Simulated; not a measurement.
Program: an electronic-structure code.

The input (input.yaml):

```yaml
crystal:
  lattice:
    - [-4.1693, -4.1693, 0.0]
    - [4.1693, -4.1693, 0.0]
    - [0.0, 0.0, 5.3304]
  atoms:
    - { symbol: Si, position: [0.49953123, 0.49972149, 0.00109422] }
    - { symbol: Si, position: [-0.00045855, 0.48587389, 0.25153471] }
    - { symbol: O, position: [0.19254134, 0.48868787, -2.964e-05] }
    - { symbol: O, position: [-0.00048248, 0.18502672, 0.25152263] }
    - { symbol: O, position: [0.80651027, 0.48871961, -2.277e-05] }
    - { symbol: O, position: [-0.00043962, 0.79425774, 0.25153519] }
    - { symbol: Si, position: [0.49952432, 0.49971492, 0.50198421] }
    - { symbol: Si, position: [-0.00048369, 0.53296204, 0.75153975] }
    - { symbol: O, position: [0.1925417, 0.488667, 0.50310505] }
    - { symbol: O, position: [0.80650442, 0.48871303, 0.5030913] }
    - { symbol: "N", position: [-0.00047004, 0.81830816, 0.75152453] }
    - { symbol: Si, position: [-0.00046667, -0.01408233, 0.00654636] }
    - { symbol: Si, position: [0.49954301, 0.00682856, 0.25154053] }
    - { symbol: O, position: [0.6929906, 0.00655733, 0.00271724] }
    - { symbol: O, position: [0.49950552, 0.69594972, 0.25153702] }
    - { symbol: O, position: [0.30606787, 0.00656122, 0.00271033] }
    - { symbol: O, position: [0.4995189, 0.30941213, 0.25153483] }
    - { symbol: Si, position: [-0.0004723, -0.01405591, 0.49652112] }
    - { symbol: Si, position: [0.49954394, 0.00208762, 0.75154034] }
    - { symbol: O, position: [0.69299363, 0.00657128, 0.50036446] }
    - { symbol: O, position: [0.49952016, 0.69495552, 0.75154124] }
    - { symbol: O, position: [0.3060713, 0.00655489, 0.50037233] }
    - { symbol: O, position: [0.49952225, 0.30692011, 0.7515458] }
magnetization:
  spin_polarized: true
basis:
  ecutwfc: 420.0
kpoints:
  mp_grid: { grid: [2, 2, 2] }
hamiltonian:
  xc: lda
  pseudopotentials: { kind: paw, paw: { folder: soft_1 } }
scf:
  occupations: { method: gaussian, width: 0.05 }
  lower_state_search: "off"
  max_iter: 60
neb:
  images: 3
  f_tol: 0.05
  max_iterations: 8
  order_check: false
  final_atoms:
    - { symbol: Si, position: [0.5, 0.49926272, -0.00043137] }
    - { symbol: Si, position: [0.0, 0.51309693, 0.25] }
    - { symbol: O, position: [0.19302065, 0.51045371, -0.00164823] }
    - { symbol: O, position: [0.0, 0.2048091, 0.25] }
    - { symbol: O, position: [0.80697935, 0.51045371, -0.00164823] }
    - { symbol: O, position: [0.0, 0.81401545, 0.25] }
    - { symbol: Si, position: [0.5, 0.49926272, 0.50043137] }
    - { symbol: Si, position: [0.0, 0.46621243, 0.75] }
    - { symbol: O, position: [0.19302065, 0.51045371, 0.50164823] }
    - { symbol: O, position: [0.80697935, 0.51045371, 0.50164823] }
    - { symbol: "N", position: [0.0, 1.18083167, 0.75] }
    - { symbol: Si, position: [0.0, 0.0130916, 0.00491678] }
    - { symbol: Si, position: [0.5, -0.00791528, 0.25] }
    - { symbol: O, position: [0.69347653, -0.00764049, 0.00110159] }
    - { symbol: O, position: [0.5, 0.68956152, 0.25] }
    - { symbol: O, position: [0.30652347, -0.00764049, 0.00110159] }
    - { symbol: O, position: [0.5, 0.30304695, 0.25] }
    - { symbol: Si, position: [0.0, 0.0130916, 0.49508322] }
    - { symbol: Si, position: [0.5, -0.00316596, 0.75] }
    - { symbol: O, position: [0.69347653, -0.00764049, 0.49889841] }
    - { symbol: O, position: [0.5, 0.69204872, 0.75] }
    - { symbol: O, position: [0.30652347, -0.00764049, 0.49889841] }
```

Command:

```bash
$ dft run input.yaml --threads 2 --pin off --max-ram 5120MiB --backend cpu --events-out ev --progress --plain --runs-dir out
```

Problem. What happens when this is run?

Solution. The input was rejected before any iteration.

```
Error: invalid value for `neb.final_atoms`: lists 22 atoms but crystal.atoms has 23 — the final endpoint must contain the same atoms in the same order
```

The LDA path search behind this (23 atoms in its input) lasted 0.03 s of wall time on 2 threads of Arm Neoverse V1. The host was shared, so the time is rough. The program was a development build.
